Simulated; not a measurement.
**MoWSe4: further runs on a relaxed guess**

Aim: for this structure of MoWSe4, see whether it has a gap, which orbitals make up the states near it and how charge is shared and get the carriers' masses.

Program: an electronic-structure code. Level of theory: DFT PBE, scalar-relativistic, plane waves, PAW. These are calculated values, not measurements.

### Step 1. The structure to begin with

Symmetry: P-6m2, No. 187, hexagonal system. Conventional cell: a = 3.320 Å, b = 3.320 Å, c = 16.814 Å, α = 90.00°, β = 90.00°, γ = 120.00°. Around Mo (site symmetry -6m2) lie 6 Se at 2.54 Å. Around W (site symmetry -6m2) lie 6 Se at 2.55 Å. Se (site symmetry 3m) is surrounded by 3 Mo at 2.54 Å. Se (site symmetry 3m) is surrounded by 3 W at 2.55 Å.

As a file:

```
Mo W Se
1.0
     3.32009    0.00000    0.00000
    -1.66004    2.87528    0.00000
     0.00000    0.00000   16.81356
Mo W Se
1 1 4
Direct
  0.00000 0.00000 0.00000
  0.00000 0.00000 0.50000
  0.33333 0.66667 0.09927
  0.33333 0.66667 0.59983
  0.33333 0.66667 0.40017
  0.33333 0.66667 0.90073
```

It is the end of an earlier relaxation with the same method, from a generated guess; it needn't be the stable form of this composition. At a tolerance of 0.02 Å it has space group P-6m2 (No. 187); it has 26.75 Å³/atom, an uncorrected energy of -0.62 eV/atom over the elements.

### Step 2. Bands, states and charges

The input, input.yaml:

```yaml
crystal:
  lattice:
    - [3.3200851196, 0.0, 0.0]
    - [-1.6600425598, 2.8752780563, 0.0]
    - [0.0, 0.0, 16.8135573737]
  atoms:
    - { symbol: Mo, position: [0.0, 0.0, 0.0] }
    - { symbol: W, position: [0.0, 0.0, 0.5] }
    - { symbol: Se, position: [0.3333333333, 0.6666666667, 0.0992651298] }
    - { symbol: Se, position: [0.3333333333, 0.6666666667, 0.5998286218] }
    - { symbol: Se, position: [0.3333333333, 0.6666666667, 0.4001713782] }
    - { symbol: Se, position: [0.3333333333, 0.6666666667, 0.9007348702] }
basis:
  ecutwfc: 420
kpoints:
  mp_grid: { grid: [12, 12, 2] }
  band_path:
    path:
      - [[0.0, 0.0, 0.0], [0.5, 0.0, 0.0], [0.33333333, 0.33333333, 0.0], [0.0, 0.0, 0.0], [0.0, 0.0, 0.5], [0.5, 0.0, 0.5], [0.33333333, 0.33333333, 0.5], [0.0, 0.0, 0.5]]
      - [[0.5, 0.0, 0.5], [0.5, 0.0, 0.0]]
      - [[0.33333333, 0.33333333, 0.5], [0.33333333, 0.33333333, 0.0]]
    npoints: 14
hamiltonian:
  xc: pbe
scf:
  occupations: { method: gaussian, width: 0.02 }
  n_extra_bands: 15
output:
  forces: true
  stress: true
  eigenvalues: true
  populations: true
  dos: { projected: true, de: 0.02, nscf_kmesh: { grid: [18, 18, 3] } }
  bader: true
  write_density: true
  write_potential: true
  elf: true
  volumetric_format: npy
```

Launch:

```sh
dft run input.yaml --threads 1 --pin off --max-ram 2560MiB --backend cpu --events-out ev --progress --plain --runs-dir out
```

Log:

```text
Warning: RAYON_NUM_THREADS=1 ignored (pool sized by the plan → 1); use --threads N
scf.n_extra_bands = 15 over 46 filled bands (N_el = 92.0): the run solves 61 bands
Engine: dft, x86_64-unknown-linux-gnu
Pseudopotentials: kind: paw
Pseudopotential: Mo, paw, valence charge 14, recommended cutoff 420 eV (normal), Mo.paw
Pseudopotential: W, paw, valence charge 14, recommended cutoff 420 eV (normal), W.paw
Pseudopotential: Se, paw, valence charge 16, recommended cutoff 420 eV (normal), Se.paw
Functional definition: PBE
  parameter kappa = 0.804
  parameter beta = 0.06672455060314922
  exchange = pbe_x(kappa = kappa, mu = beta*pi^2/3)
  correlation = pbe_c(beta = beta)
Crystal: 6 atoms, lattice volume = 160.505 Å³
Basis set: ecut = 420 eV, 3177 PW (Γ), exchange–correlation on 48×48×240 points (8 copies of the dense FFT grid, shifted against one another)
Bands: 61, of which v1, the nominal top of the filled ones, is band 46 counted from 1 (45 counted from 0)
Symmetry: 12 space group operations
Space group: P-6m2 (ITA 187), of the structure as read, at distance tolerance 5.4e-5 Å
k-points: 38 of 288 (time reversal used)
Non-local potential: Mo, projectors of the file, l = 0: 3, l = 1: 2, l = 2: 2, l = 3: 1
Non-local potential: W, projectors of the file, l = 0: 3, l = 1: 2, l = 2: 2, l = 3: 1
Non-local potential: Se, projectors of the file, l = 0: 2, l = 1: 2, l = 2: 3, l = 3: 1
PAW form: soft (Blöchl's): semilocal exchange-correlation on the pseudo side does not see the compensation charge
PAW one-centre angular grid: Mo, 590 points (default); XC on 64 Gauss nodes
PAW one-centre angular grid: W, 590 points (default); XC on 64 Gauss nodes
PAW one-centre angular grid: Se, 590 points (default); XC on 64 Gauss nodes
Initial density: superposition of atomic densities (neutral atoms: chi_scale 0, normalization atom), corrected by the library's trained network
Initial wavefunctions: pseudopotential atomic-orbital guess
Functional: x = pbe(κ = 0.804, μ = 0.2195149727645171), c = pbe(β = 0.06672455060314922)
SCF iter   1: F=—  HF=-37220.882042 eV  |F-HF|=—  |Δ(HF+E_count)|=         —  Δρ=4.17e-3  dr2=1.08e-2  ethr=1.77e-3  ⟨swp⟩=6.9  Hψ=9134  notcnv=0  defer=50
preconditioner: auto → Resta (q_TF=auto, 2.487 Å⁻¹)  ε∞=4.0  [insulator: Δε(μ)=1.376 eV  Ē_g=10.079 eV  σ=0.020 eV  W_gap=1.00  n_scr=54 (ndim 8)  ℏωp=17.6 eV  f_vac=0.275  D(μ)=0.00/eV (n_scr^D=0)  ε∞_Penn≈4.0]
SCF iter   2: F=—  HF=-37220.889541 eV  |F-HF|=—  |Δ(HF+E_count)|=   7.50e-3  Δρ=2.38e-3  dr2=3.44e-3  ethr=1.18e-5  ⟨swp⟩=2.1  Hψ=4019  notcnv=0  defer=261
SCF iter   3: F=—  HF=-37220.892956 eV  |F-HF|=—  |Δ(HF+E_count)|=   3.41e-3  Δρ=1.12e-3  dr2=1.86e-3  ethr=3.74e-6  ⟨swp⟩=2.0  Hψ=2931  notcnv=0  defer=261
SCF iter   4: F=—  HF=-37220.893686 eV  |F-HF|=—  |Δ(HF+E_count)|=   7.30e-4  Δρ=2.01e-4  dr2=1.79e-4  ethr=2.02e-6  ⟨swp⟩=2.0  Hψ=2842  notcnv=0  defer=261
SCF iter   5: F=—  HF=-37220.893683 eV  |F-HF|=—  |Δ(HF+E_count)|=   3.03e-6  Δρ=9.01e-5  dr2=4.73e-5  ethr=1.94e-7  ⟨swp⟩=2.0  Hψ=2567  notcnv=0  defer=261
SCF iter   6: F=—  HF=-37220.893550 eV  |F-HF|=—  |Δ(HF+E_count)|=   1.32e-4  Δρ=3.15e-5  dr2=1.11e-5  ethr=5.14e-8  ⟨swp⟩=2.0  Hψ=2619  notcnv=0  defer=261
SCF iter   7: F=—  HF=-37220.893547 eV  |F-HF|=—  |Δ(HF+E_count)|=   3.41e-6  Δρ=1.22e-5  dr2=1.78e-6  ethr=1.20e-8  ⟨swp⟩=2.1  Hψ=3322  notcnv=0  defer=261
SCF iter   8: F=—  HF=-37220.893546 eV  |F-HF|=—  |Δ(HF+E_count)|=   7.79e-7  Δρ=6.79e-6  dr2=2.03e-7  ethr=1.93e-9  ⟨swp⟩=2.0  Hψ=3346  notcnv=0  defer=261
SCF iter   9: F=-37220.893546 eV  HF=-37220.893546 eV  |F-HF|=2.04e-8  |Δ(HF+E_count)|=   1.89e-8  Δρ=2.75e-6  dr2=3.24e-8  ethr=1.09e-10  ⟨swp⟩=16.9  Hψ=17716  notcnv=0
SCF 1 converged in 9 iterations: F = -37220.893546 eV  dr2 = 3.24e-8
NSCF: frozen V_eff on 129 k-points
NSCF: frozen V_eff on 74 k-points
SCF converged after 9 iterations
Free energy (F): -37220.893546 eV
Harris-Foulkes:  -37220.893546 eV  (|F-HF|=2.04e-8)
Internal energy: -37220.893546 eV  (E = F + TS)
E sigma→0 (E₀):  -37220.893546 eV
Fermi energy:    8.795173 eV
--- Per-component energies (eV) ---
  E_band       = -2046.145503
  E_kinetic    = 1365.628988
  E_local      = -18684.026879  (includes V_loc(G=0)·N_el)
  E_nonlocal   = -2237.818545
  E_hartree    = 8882.991619
  E_xc         = -867.787288
  E_vxc        = -861.253178  (∫ρ·V_xc dr)
  E_paw        = -19409.775685  (= ΣΔE_a)
  E_vpaw       = 605.332324  (= ΣTr[D̂ρ^β])
  E_aug_tail   = -0.002361  (compensation charges beyond the density's cutoff)
  E_ewald      = -6270.103395
  E_smearing   = -0.000000  (= −TS)
  E_closure    = 0.000000  (closes the sum)
  Σ components = -37220.893546   (vs F -37220.893546, Δ=0.00e0)
--- Forces (eV/Å), atoms counted from 1 ---
  atom   1  Mo     0.00000000    -0.00000000     0.00000000
  atom   2  W      0.00000000     0.00000000     0.00000000
  atom   3  Se     0.00000000    -0.00000000    -0.00012373
  atom   4  Se     0.00000000    -0.00000000     0.00012542
  atom   5  Se     0.00000000    -0.00000000    -0.00012542
  atom   6  Se    -0.00000000    -0.00000000     0.00012373
  max |Σ_I F_I| component: 2.31e-17 eV/Å
--- Stress (GPa, compression-positive) ---
        0.002329       0.000000       0.000000
       -0.000000       0.002329       0.000000
        0.000000       0.000000      -0.034969
  P = ⅓ Tr σ = -0.0101 GPa (-0.101 kbar)
--- Band table (eV; the first three rows and the last of 38) ---
  k-point 0: bands = ["-65.8179", "-52.8826", "-39.4129", "-39.4129", "-39.4125", "-39.4125", "-39.3719", "-39.3719", "-39.3710", "-39.3710", "-39.3561", "-39.3540", "-39.3403", "-39.3403", "-39.3398", "-39.3398", "-39.3077", "-39.3077", "-39.3066", "-39.3066", "-39.2945", "-39.2924", "-30.0804", "-29.9731", "-29.9731", "-27.0217", "-26.8586", "-26.8586", "-6.5056", "-6.2011", "-5.2772", "-5.2059", "2.0592", "2.5959", "5.8309", "5.8309", "5.8487", "5.8487", "5.9178", "6.2630", "6.8045", "6.8045", "6.9524", "6.9524", "7.6502", "7.9202", "10.7833", "10.7833", "11.0172", "11.0172", "11.0824", "11.0824", "11.2455", "11.2455", "12.4336", "13.4654", "13.6761", "14.4066", "16.3087", "16.4214", "17.5210"]
  k-point 1: bands = ["-65.8179", "-52.8826", "-39.4129", "-39.4129", "-39.4125", "-39.4125", "-39.3719", "-39.3719", "-39.3710", "-39.3710", "-39.3561", "-39.3540", "-39.3403", "-39.3403", "-39.3398", "-39.3398", "-39.3077", "-39.3077", "-39.3066", "-39.3066", "-39.2945", "-39.2924", "-30.0804", "-29.9731", "-29.9731", "-27.0217", "-26.8586", "-26.8586", "-6.5056", "-6.2011", "-5.2769", "-5.2062", "2.0611", "2.5926", "5.8309", "5.8309", "5.8487", "5.8487", "6.0287", "6.1307", "6.8045", "6.8045", "6.9524", "6.9524", "7.7186", "7.8754", "10.7833", "10.7833", "11.0172", "11.0172", "11.0825", "11.0825", "11.2454", "11.2454", "12.6101", "12.9723", "14.1080", "14.2930", "16.3032", "16.4157", "18.1224"]
  k-point 2: bands = ["-65.8173", "-52.8812", "-39.4128", "-39.4126", "-39.4126", "-39.4123", "-39.3720", "-39.3719", "-39.3711", "-39.3710", "-39.3559", "-39.3539", "-39.3402", "-39.3400", "-39.3398", "-39.3395", "-39.3078", "-39.3078", "-39.3068", "-39.3066", "-39.2943", "-39.2923", "-30.0775", "-29.9874", "-29.9764", "-27.0182", "-26.8750", "-26.8623", "-6.4051", "-6.1091", "-5.2266", "-5.1554", "2.1896", "2.7104", "5.5391", "5.5883", "5.7035", "5.9239", "5.9274", "5.9464", "6.6514", "6.7805", "6.9295", "7.0350", "7.6311", "7.8725", "10.5167", "10.5934", "10.8394", "10.8538", "10.8760", "10.9257", "11.1151", "11.2596", "12.8862", "13.8250", "13.9642", "14.7576", "16.8968", "16.9945", "17.4208"]
  k-point 37: bands = ["-65.8078", "-52.8591", "-39.4110", "-39.4103", "-39.4102", "-39.4100", "-39.3734", "-39.3726", "-39.3720", "-39.3715", "-39.3541", "-39.3518", "-39.3386", "-39.3376", "-39.3375", "-39.3373", "-39.3094", "-39.3086", "-39.3077", "-39.3076", "-39.2925", "-39.2902", "-30.1310", "-30.1071", "-30.0315", "-27.0402", "-27.0096", "-26.9621", "-4.3177", "-4.2354", "-4.1906", "-4.1278", "2.8926", "2.9884", "2.9914", "3.4875", "3.8831", "4.0320", "4.4602", "4.5732", "4.9310", "5.0479", "5.8521", "5.8532", "7.9577", "8.1843", "9.4059", "9.7357", "10.5408", "10.9963", "11.0061", "11.6246", "12.2863", "13.0286", "13.9263", "14.4882", "14.5621", "14.7231", "16.9657", "17.0049", "17.5948"]
--- Löwdin populations: 6 sites ---
  site symbol       q [e]
     0     Mo     13.7425
     1      W     13.5958
     2     Se     16.0436
     3     Se     16.0980
     4     Se     16.0980
     5     Se     16.0436
  spilling = 0.004113 (of n_electrons = 92.000000)
--- Bader charges: 6 sites ---
  site symbol  charge [e]  shift [e]
     0     Mo      0.9852     0.0010
     1      W      1.0923     0.0022
     2     Se     -0.4926     0.0005
     3     Se     -0.5461     0.0011
     4     Se     -0.5461     0.0011
     5     Se     -0.4926     0.0005
  estimated error of the sums over rays = 3.6e-4 e
```

Run time: 3.8 min. Hardware: 1 thread of Intel Xeon at 2.70GHz, shared host; peak memory 0.95 GiB.

By site:

```csv
atom,Löwdin electrons,Bader charge (e),Bader volume (Å³)
Mo1,13.74,+0.99,14.2
W2,13.60,+1.09,14.8
Se3,16.04,-0.49,27.3
Se4,16.10,-0.55,27.1
Se5,16.10,-0.55,27.1
Se6,16.04,-0.49,27.3
```

The Löwdin counts miss 0.38 of the 92 electrons, which the atomic orbitals do not span, so they are no charges.

bands.tsv at the labelled points (eV, zero at the valence-band top; the bands nearest the gap):

```
point  band 43  band 44  band 45  band 46  band 47  band 48  band 49  band 50
    Γ    -1.23    -1.23    -0.53    -0.26     2.60     2.60     2.83     2.83
    M    -0.99    -0.95    -0.91    -0.90     1.64     2.05     2.35     2.71
    K    -2.37    -2.29    -0.23     0.00     1.22     1.55     2.35     2.81
    Γ    -1.23    -1.23    -0.53    -0.26     2.60     2.60     2.83     2.83
    A    -1.23    -1.23    -0.47    -0.31     2.60     2.60     2.83     2.83
    L    -0.98    -0.95    -0.92    -0.90     1.64     2.05     2.35     2.71
    H    -2.33    -2.33    -0.23     0.00     1.22     1.55     2.36     2.81
    A    -1.23    -1.23    -0.47    -0.31     2.60     2.60     2.83     2.83
    L    -0.98    -0.95    -0.92    -0.90     1.64     2.05     2.35     2.71
    M    -0.99    -0.95    -0.91    -0.90     1.64     2.05     2.35     2.71
    H    -2.33    -2.33    -0.23     0.00     1.22     1.55     2.36     2.81
    K    -2.37    -2.29    -0.23     0.00     1.22     1.55     2.35     2.81
```

Highest filled and lowest empty level along the path:

```
distance (1/Å)  highest filled (eV)  lowest empty (eV)
          0.00                -0.26               2.60
          0.31                -0.44               1.94
          0.62                -1.07               1.59
          0.94                -0.97               1.65
          1.18                -0.69               1.65
          1.36                -0.43               1.62
          1.54                -0.19               1.39
          1.72                 0.00               1.22
          2.08                -0.57               1.60
          2.44                -0.77               1.45
          2.80                -0.31               2.33
          3.01                -0.27               2.60
          3.07                -0.28               2.60
          3.12                -0.30               2.60
          3.17                -0.31               2.60
          3.48                -0.45               1.97
          3.80                -1.07               1.61
          4.11                -0.97               1.65
          4.35                -0.70               1.65
          4.53                -0.43               1.62
          4.72                -0.19               1.39
          4.90                 0.00               1.22
          5.26                -0.57               1.61
          5.62                -0.76               1.48
          5.98                -0.34               2.33
          6.17                -0.90               1.64
          6.22                -0.90               1.64
          6.28                -0.90               1.64
          6.33                -0.90               1.64
          6.37                 0.00               1.22
          6.42                 0.00               1.22
          6.48                 0.00               1.22
          6.53                 0.00               1.22
```

States per cell in windows of 1 eV, from dos.tsv and pdos.tsv (zero at the valence-band top):

```csv
from,to,total,Mo 4d,W 5d,Se 4p
-6,-5,3.68,0.41,0.53,2.32
-5,-4,4.48,0.57,0.62,2.90
-4,-3,5.34,0.94,0.65,3.39
-3,-2,5.03,0.94,0.89,3.03
-2,-1,5.58,0.92,0.73,3.70
-1,0,3.62,1.18,1.22,1.09
0,1,0.00,0.00,0.00,0.00
1,2,3.76,1.87,0.57,1.11
2,3,7.05,1.63,2.53,2.40
3,4,3.67,0.93,0.80,1.64
4,5,1.89,0.04,0.71,0.71
5,6,2.04,0.03,0.05,0.22
6,7,2.98,0.03,0.05,0.21
```

A further 64 or so states lie below the table's range.

Density in a lattice plane of the grid's cell (edges 3.32 and 16.81 Å, at 1.000 of the third edge), which holds Mo and W.

Ten even steps from ' ' (0.00 e/Å³) to '@' (6.29 e/Å³):
```
::..      ..
            
            
            
            
            
            
            
::..      ..
****      **
::..      ..
            
            
            
            
            
            
            
::..      ..
@@**      **
```
Columns run along the first of these edges and rows up along the second, over one cell in 6 and 20 even steps from the bottom left corner. Atoms in the plane (fractional): Mo at (1.00, 0.00), W at (1.00, 0.50).

ELF in the same plane.

Values, 12 rows by 6 columns:
```
0.19 0.34 0.66 0.69 0.66 0.34
0.02 0.07 0.45 0.66 0.45 0.07
0.00 0.00 0.00 0.00 0.00 0.00
0.01 0.07 0.45 0.67 0.45 0.07
0.22 0.36 0.66 0.68 0.66 0.36
0.01 0.70 0.22 0.34 0.22 0.70
0.22 0.36 0.66 0.68 0.66 0.36
0.01 0.07 0.45 0.67 0.45 0.07
0.00 0.00 0.00 0.00 0.00 0.00
0.02 0.07 0.45 0.66 0.45 0.07
0.19 0.34 0.66 0.69 0.66 0.34
0.24 0.74 0.22 0.28 0.22 0.74
```
Columns run along the first of these edges and rows up along the second, over one cell in 6 and 12 even steps from the bottom left corner. Atoms in the plane (fractional): Mo at (1.00, 0.00), W at (1.00, 0.50).

Both are smooth fields of the valence electrons: close to the nuclei they are not physical.

Maxima of ELF outside the ion cores: 0.90 beside Se, off the lines to its neighbours, 1.0 Å from Se; 0.79 on the Se–W line, 0.8 Å from Se; 0.79 on the Se–Mo line, 0.9 Å from Se.

(Part 1 of 2 ends here.)
